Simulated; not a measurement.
**Ga3Sb: convergence and cost**

Aim, for Ga3Sb: test the occupation rule and width.

Program: an electronic-structure code. Level of theory: DFT PBEsol, scalar-relativistic, plane waves, PAW. These are calculated values, not measurements.

2 further runs of the same task are left out: 1 for a known fault of the program, 1 set aside as unsound or not needed. Runs told in other sessions of the task aren't counted.

### 1 The structure to begin with

It takes space group I4/mmm (No. 139, tetragonal). Conventional cell: a = 4.318 Å, b = 4.318 Å, c = 9.521 Å, α = 90.00°, β = 90.00°, γ = 90.00°. Ga (site symmetry -4m2) is surrounded by 8 Ga at 3.05 to 3.21 Å and 4 Sb at 3.21 Å. Around Ga (site symmetry 4/mmm) lie 4 Sb at 3.05 Å and 8 Ga at 3.21 Å. Sb (site symmetry 4/mmm) has 12 Ga at 3.05 to 3.21 Å in its first shell of neighbours.

As a file:

```cif
data_structure
_symmetry_space_group_name_H-M 'I4/mmm'
_symmetry_Int_Tables_number 139
_cell_length_a 4.3176
_cell_length_b 4.3176
_cell_length_c 9.5210
_cell_angle_alpha 90.000
_cell_angle_beta 90.000
_cell_angle_gamma 90.000
_cell_volume 177.49
loop_
_atom_site_label
_atom_site_type_symbol
_atom_site_symmetry_multiplicity
_atom_site_Wyckoff_symbol
_atom_site_fract_x
_atom_site_fract_y
_atom_site_fract_z
_atom_site_occupancy
Ga1 Ga 4 d 0.00000 0.50000 0.25000 1
Ga2 Ga 2 b 0.50000 0.50000 0.00000 1
Sb1 Sb 2 a 0.00000 0.00000 0.00000 1
```

Source of the structure: the Materials Project (structure only). It is taken as it stands there.

### 2 The base run, which the others are set against

input.yaml reads:

```yaml
crystal:
  lattice:
    - [-2.158799, 2.158799, 4.760484]
    - [2.158799, -2.158799, 4.760484]
    - [2.158799, 2.158799, -4.760484]
  atoms:
    - { symbol: Ga, position: [0.75, 0.25, 0.5] }
    - { symbol: Ga, position: [0.25, 0.75, 0.5] }
    - { symbol: Ga, position: [0.5, 0.5, 0.0] }
    - { symbol: Sb, position: [0.0, 0.0, 0.0] }
basis:
  ecutwfc: 420
kpoints:
  mp_grid: { grid: [14, 14, 14] }
hamiltonian:
  xc: pbesol
scf:
  occupations: { method: gaussian, width: 0.1 }
output:
  forces: true
  stress: true
  eigenvalues: true
  populations: true
  write_density: true
  write_potential: true
  elf: true
  volumetric_format: npy
```


### 3 Occupation rule and width: Gaussian 0.05 eV

input.yaml, as its differences from that of step 2:

```diff
@@ -17,3 +17,3 @@
 scf:
-  occupations: { method: gaussian, width: 0.1 }
+  occupations: { method: gaussian, width: 0.05 }
 output:
@@ -22,6 +22 @@
   eigenvalues: true
-  populations: true
-  write_density: true
-  write_potential: true
-  elf: true
-  volumetric_format: npy
```

Command:

```sh
dft run input.yaml --threads 1 --pin off --max-ram 2560MiB --backend cpu --events-out ev --progress --plain --runs-dir out
```

Output, cut to the lines that bear on the results:

```text
Warning: RAYON_NUM_THREADS=1 ignored (pool sized by the plan → 1); use --threads N
[...]
Pseudopotentials: kind: paw
Pseudopotential: Ga, paw, valence charge 13, recommended cutoff 420 eV (normal), Ga.paw
Pseudopotential: Sb, paw, valence charge 15, recommended cutoff 420 eV (normal), Sb.paw
Functional definition: PBEsol
[...]
Crystal: 4 atoms, lattice volume = 88.743 Å³
Basis set: ecut = 420 eV, 1743 PW (Γ), exchange–correlation on 80×80×80 points (8 copies of the dense FFT grid, shifted against one another)
Bands: 33, of which v1, the nominal top of the filled ones, is band 27 counted from 1 (26 counted from 0)
Symmetry: 16 space group operations
Space group: I4/mmm (ITA 139), of the structure as read, at distance tolerance 4.5e-5 Å
k-points: 244 of 2744
[...]
SCF iter   1: F=—  HF=-17637.303949 eV  |F-HF|=—  |Δ(HF+E_count)|=         —  Δρ=1.92e-3  dr2=2.89e-3  ethr=1.77e-3  ⟨swp⟩=6.7  Hψ=32968  notcnv=0  defer=2
[...]
SCF iter   8: F=-17637.299917 eV  HF=-17637.299917 eV  |F-HF|=2.18e-10  |Δ(HF+E_count)|=   7.64e-8  Δρ=2.44e-6  dr2=5.51e-9  ethr=1.85e-10  ⟨swp⟩=7.7  Hψ=33853  notcnv=0
[...]
SCF converged after 8 iterations
Free energy (F): -17637.299917 eV
[...]
E sigma→0 (E₀):  -17637.298850 eV
Entropy (-TS):   -0.002134 eV (-0.533 meV/atom)
Fermi energy:    9.362174 eV
[...]
--- Forces (eV/Å), atoms counted from 1 ---
  atom   1  Ga     0.00000000    -0.00000000     0.00000000
  atom   2  Ga    -0.00000000     0.00000000     0.00000000
  atom   3  Ga     0.00000000     0.00000000    -0.00000000
  atom   4  Sb    -0.00000000     0.00000000     0.00000000
[...]
--- Stress (GPa, compression-positive) ---
       -3.320595       0.000000       0.000000
        0.000000      -3.320595       0.000000
        0.000000       0.000000      -3.820090
  P = ⅓ Tr σ = -3.4871 GPa (-34.871 kbar)
--- Band table (eV; the first three rows and the last of 244) ---
[...]
```

It took 77 s on 1 thread of Intel Xeon at 2.50GHz (Skylake/Cascade Lake), shared host; peak memory 0.77 GiB.

Result: -4409.3247 eV/atom at zero smearing, pressure -3.49 GPa and no gap on the mesh.

### 4 Occupation rule and width set to Gaussian 0.2 eV

input.yaml, as its differences from that of step 3:

```diff
@@ -17,3 +17,3 @@
 scf:
-  occupations: { method: gaussian, width: 0.05 }
+  occupations: { method: gaussian, width: 0.2 }
 output:
```

Command:

```sh
dft run input.yaml --threads 1 --pin off --max-ram 2560MiB --backend cpu --events-out ev --progress --plain --runs-dir out
```

Output, cut to the lines that bear on the results:

```text
[...]
SCF converged after 8 iterations
Free energy (F): -17637.317489 eV
[...]
E sigma→0 (E₀):  -17637.298741 eV
Entropy (-TS):   -0.037496 eV (-9.374 meV/atom)
Fermi energy:    9.353219 eV
[...]
--- Forces (eV/Å), atoms counted from 1 ---
  atom   1  Ga     0.00000000     0.00000000     0.00000000
  atom   2  Ga    -0.00000000     0.00000000     0.00000000
  atom   3  Ga     0.00000000     0.00000000    -0.00000000
  atom   4  Sb    -0.00000000     0.00000000     0.00000000
[...]
--- Stress (GPa, compression-positive) ---
       -3.285991       0.000000       0.000000
        0.000000      -3.285991      -0.000000
        0.000000      -0.000000      -3.699231
  P = ⅓ Tr σ = -3.4237 GPa (-34.237 kbar)
--- Band table (eV; the first three rows and the last of 244) ---
[...]
```

It took 78 s on 1 thread of Intel Xeon at 2.50GHz (Skylake/Cascade Lake), shared host; peak memory 0.77 GiB.

Result: -4409.3247 eV/atom at zero smearing, pressure -3.42 GPa and no gap on the mesh.

### 5 Occupation rule and width set to Fermi–Dirac 0.05 eV

input.yaml, as its differences from that of step 4:

```diff
@@ -17,3 +17,3 @@
 scf:
-  occupations: { method: gaussian, width: 0.2 }
+  occupations: { method: fermi_dirac, width: 0.05 }
 output:
```

Command:

```sh
dft run input.yaml --threads 1 --pin off --max-ram 2560MiB --backend cpu --events-out ev --progress --plain --runs-dir out
```

Output, cut to the lines that bear on the results:

```text
Warning: RAYON_NUM_THREADS=1 ignored (pool sized by the plan → 1); use --threads N
[...]
[... 4 set-up lines as earlier in the session ...]
[...]
Crystal: 4 atoms, lattice volume = 88.743 Å³
Basis set: ecut = 420 eV, 1743 PW (Γ), exchange–correlation on 80×80×80 points (8 copies of the dense FFT grid, shifted against one another)
Bands: 33, of which v1, the nominal top of the filled ones, is band 27 counted from 1 (26 counted from 0)
[... 2 set-up lines as earlier in the session ...]
k-points: 244 of 2744
[...]
SCF iter   1: F=—  HF=-17637.310436 eV  |F-HF|=—  |Δ(HF+E_count)|=         —  Δρ=1.91e-3  dr2=2.86e-3  ethr=1.77e-3  ⟨swp⟩=6.7  Hψ=32968  notcnv=0  defer=2
[...]
SCF iter   8: F=-17637.306425 eV  HF=-17637.306425 eV  |F-HF|=3.64e-11  |Δ(HF+E_count)|=   7.69e-8  Δρ=2.48e-6  dr2=5.10e-9  ethr=1.85e-10  ⟨swp⟩=6.5  Hψ=31810  notcnv=0
[...]
SCF converged after 8 iterations
Free energy (F): -17637.306425 eV
[...]
E sigma→0 (E₀):  -17637.298692 eV
Entropy (-TS):   -0.015466 eV (-3.866 meV/atom)
Fermi energy:    9.358107 eV
[...]
--- Forces (eV/Å), atoms counted from 1 ---
  atom   1  Ga     0.00000000    -0.00000000     0.00000000
  atom   2  Ga     0.00000000    -0.00000000     0.00000000
  atom   3  Ga     0.00000000     0.00000000     0.00000000
  atom   4  Sb     0.00000000    -0.00000000    -0.00000000
[...]
--- Stress (GPa, compression-positive) ---
       -3.304433       0.000000       0.000000
        0.000000      -3.304433      -0.000000
        0.000000       0.000000      -3.759454
  P = ⅓ Tr σ = -3.4561 GPa (-34.561 kbar)
--- Band table (eV; the first three rows and the last of 244) ---
[...]
```

Wall time 79 s (1 thread of Intel Xeon at 2.50GHz (Skylake/Cascade Lake), shared host); peak memory 0.77 GiB.

This run gives -4409.3247 eV/atom at zero smearing, pressure -3.46 GPa and no gap on the mesh.

### 6 Occupation rule and width set to Fermi–Dirac 0.5 eV

input.yaml, as its differences from that of step 5:

```diff
@@ -17,3 +17,3 @@
 scf:
-  occupations: { method: fermi_dirac, width: 0.05 }
+  occupations: { method: fermi_dirac, width: 0.5 }
 output:
```

Command:

```sh
dft run input.yaml --threads 1 --pin off --max-ram 2560MiB --backend cpu --events-out ev --progress --plain --runs-dir out
```

Output, cut to the lines that bear on the results:

```text
[...]
SCF converged after 8 iterations
Free energy (F): -17638.055784 eV
[...]
E sigma→0 (E₀):  -17637.295224 eV
Entropy (-TS):   -1.521120 eV (-380.280 meV/atom)
Fermi energy:    9.351478 eV
[...]
--- Forces (eV/Å), atoms counted from 1 ---
  atom   1  Ga    -0.00000000     0.00000000     0.00000000
  atom   2  Ga     0.00000000     0.00000000     0.00000000
  atom   3  Ga    -0.00000000     0.00000000    -0.00000000
  atom   4  Sb    -0.00000000     0.00000000    -0.00000000
[...]
--- Stress (GPa, compression-positive) ---
       -2.528991       0.000000       0.000000
        0.000000      -2.528991      -0.000000
        0.000000       0.000000      -2.470792
  P = ⅓ Tr σ = -2.5096 GPa (-25.096 kbar)
--- Band table (eV; the first three rows and the last of 244) ---
[...]
```

Wall time 80 s (1 thread of Intel Xeon at 2.50GHz (Skylake/Cascade Lake), shared host); peak memory 0.84 GiB.

Result: -4409.3238 eV/atom at zero smearing, pressure -2.51 GPa and no gap on the mesh.

### 7 Occupation rule and width set to Methfessel–Paxton 0.01 eV

input.yaml, as its differences from that of step 6:

```diff
@@ -17,3 +17,3 @@
 scf:
-  occupations: { method: fermi_dirac, width: 0.5 }
+  occupations: { method: methfessel_paxton, width: 0.01 }
 output:
```

Command:

```sh
dft run input.yaml --threads 1 --pin off --max-ram 2560MiB --backend cpu --events-out ev --progress --plain --runs-dir out
```

Output, cut to the lines that bear on the results:

```text
[...]
SCF converged after 7 iterations
Stability not checked: this state was not tested for a lower state beside it, because cold or Methfessel-Paxton smearing, or corrected tetrahedra, fill the levels in a way that the test cannot read (fill_not_monotonic; see scf.lower_state_search)
Free energy (F): -17637.299067 eV
[...]
E sigma→0 (E₀):  -17637.299067 eV
Entropy (-TS):   -0.000003 eV (-0.001 meV/atom)
Fermi energy:    9.365825 eV
[...]
--- Forces (eV/Å), atoms counted from 1 ---
  atom   1  Ga     0.00000000     0.00000000     0.00000000
  atom   2  Ga    -0.00000000     0.00000000     0.00000000
  atom   3  Ga     0.00000000     0.00000000    -0.00000000
  atom   4  Sb    -0.00000000     0.00000000     0.00000000
[...]
--- Stress (GPa, compression-positive) ---
       -3.253327       0.000000       0.000000
        0.000000      -3.253327       0.000000
        0.000000      -0.000000      -3.931719
  P = ⅓ Tr σ = -3.4795 GPa (-34.795 kbar)
--- Band table (eV; the first three rows and the last of 244) ---
[...]
```

Run time: 77 s. Hardware: 1 thread of Intel Xeon at 2.50GHz (Skylake/Cascade Lake), shared host; peak memory 0.77 GiB.

Result: -4409.3248 eV/atom at zero smearing, pressure -3.48 GPa and no gap on the mesh.

### 8 Occupation rule and width set to Methfessel–Paxton 0.3 eV

input.yaml, as its differences from that of step 7:

```diff
@@ -17,3 +17,3 @@
 scf:
-  occupations: { method: methfessel_paxton, width: 0.01 }
+  occupations: { method: methfessel_paxton, width: 0.3 }
 output:
```

Command:

```sh
dft run input.yaml --threads 1 --pin off --max-ram 2560MiB --backend cpu --events-out ev --progress --plain --runs-dir out
```

Output, cut to the lines that bear on the results:

```text
[...]
SCF converged after 8 iterations
Stability not checked: this state was not tested for a lower state beside it, because cold or Methfessel-Paxton smearing, or corrected tetrahedra, fill the levels in a way that the test cannot read (fill_not_monotonic; see scf.lower_state_search)
Free energy (F): -17637.298931 eV
[...]
E sigma→0 (E₀):  -17637.298743 eV
Entropy (-TS):   -0.000753 eV (-0.188 meV/atom)
Fermi energy:    9.352485 eV
[...]
--- Forces (eV/Å), atoms counted from 1 ---
  atom   1  Ga     0.00000000    -0.00000000     0.00000000
  atom   2  Ga     0.00000000     0.00000000     0.00000000
  atom   3  Ga     0.00000000     0.00000000     0.00000000
  atom   4  Sb     0.00000000    -0.00000000     0.00000000
[...]
--- Stress (GPa, compression-positive) ---
       -3.308534       0.000000      -0.000000
        0.000000      -3.308534      -0.000000
        0.000000       0.000000      -3.747583
  P = ⅓ Tr σ = -3.4549 GPa (-34.549 kbar)
--- Band table (eV; the first three rows and the last of 244) ---
[...]
```

It took 86 s on 1 thread of Intel Xeon at 2.50GHz (Skylake/Cascade Lake), shared host; peak memory 0.77 GiB.

Read-out: -4409.3247 eV/atom at zero smearing, pressure -3.45 GPa and no gap on the mesh.

### 9 Occupation rule and width: cold 0.02 eV

input.yaml, as its differences from that of step 8:

```diff
@@ -17,3 +17,3 @@
 scf:
-  occupations: { method: methfessel_paxton, width: 0.3 }
+  occupations: { method: cold, width: 0.02 }
 output:
```

Command:

```sh
dft run input.yaml --threads 1 --pin off --max-ram 2560MiB --backend cpu --events-out ev --progress --plain --runs-dir out
```

Output, cut to the lines that bear on the results:

```text
Warning: RAYON_NUM_THREADS=1 ignored (pool sized by the plan → 1); use --threads N
[...]
[... 4 set-up lines as earlier in the session ...]
[...]
Crystal: 4 atoms, lattice volume = 88.743 Å³
Basis set: ecut = 420 eV, 1743 PW (Γ), exchange–correlation on 80×80×80 points (8 copies of the dense FFT grid, shifted against one another)
Bands: 33, of which v1, the nominal top of the filled ones, is band 27 counted from 1 (26 counted from 0)
[... 2 set-up lines as earlier in the session ...]
k-points: 244 of 2744
[...]
SCF iter   1: F=—  HF=-17637.303066 eV  |F-HF|=—  |Δ(HF+E_count)|=         —  Δρ=1.92e-3  dr2=2.88e-3  ethr=1.77e-3  ⟨swp⟩=6.7  Hψ=33034  notcnv=0
[...]
SCF converged after 7 iterations
Stability not checked: this state was not tested for a lower state beside it, because cold or Methfessel-Paxton smearing, or corrected tetrahedra, fill the levels in a way that the test cannot read (fill_not_monotonic; see scf.lower_state_search)
Free energy (F): -17637.299030 eV
[...]
E sigma→0 (E₀):  -17637.299082 eV
Entropy (-TS):   0.000158 eV (0.039 meV/atom)
Fermi energy:    9.357054 eV
[...]
--- Forces (eV/Å), atoms counted from 1 ---
  atom   1  Ga     0.00000000    -0.00000000     0.00000000
  atom   2  Ga     0.00000000     0.00000000     0.00000000
  atom   3  Ga     0.00000000     0.00000000     0.00000000
  atom   4  Sb    -0.00000000     0.00000000     0.00000000
[...]
--- Stress (GPa, compression-positive) ---
       -3.253327       0.000000       0.000000
        0.000000      -3.253327       0.000000
        0.000000       0.000000      -3.928891
  P = ⅓ Tr σ = -3.4785 GPa (-34.785 kbar)
--- Band table (eV; the first three rows and the last of 244) ---
[...]
```

Run time: 80 s. Hardware: 1 thread of Intel Xeon at 2.50GHz (Skylake/Cascade Lake), shared host; peak memory 0.77 GiB.

Read-out: -4409.3248 eV/atom at zero smearing, pressure -3.48 GPa and no gap on the mesh.

[end of part 1 of 2]
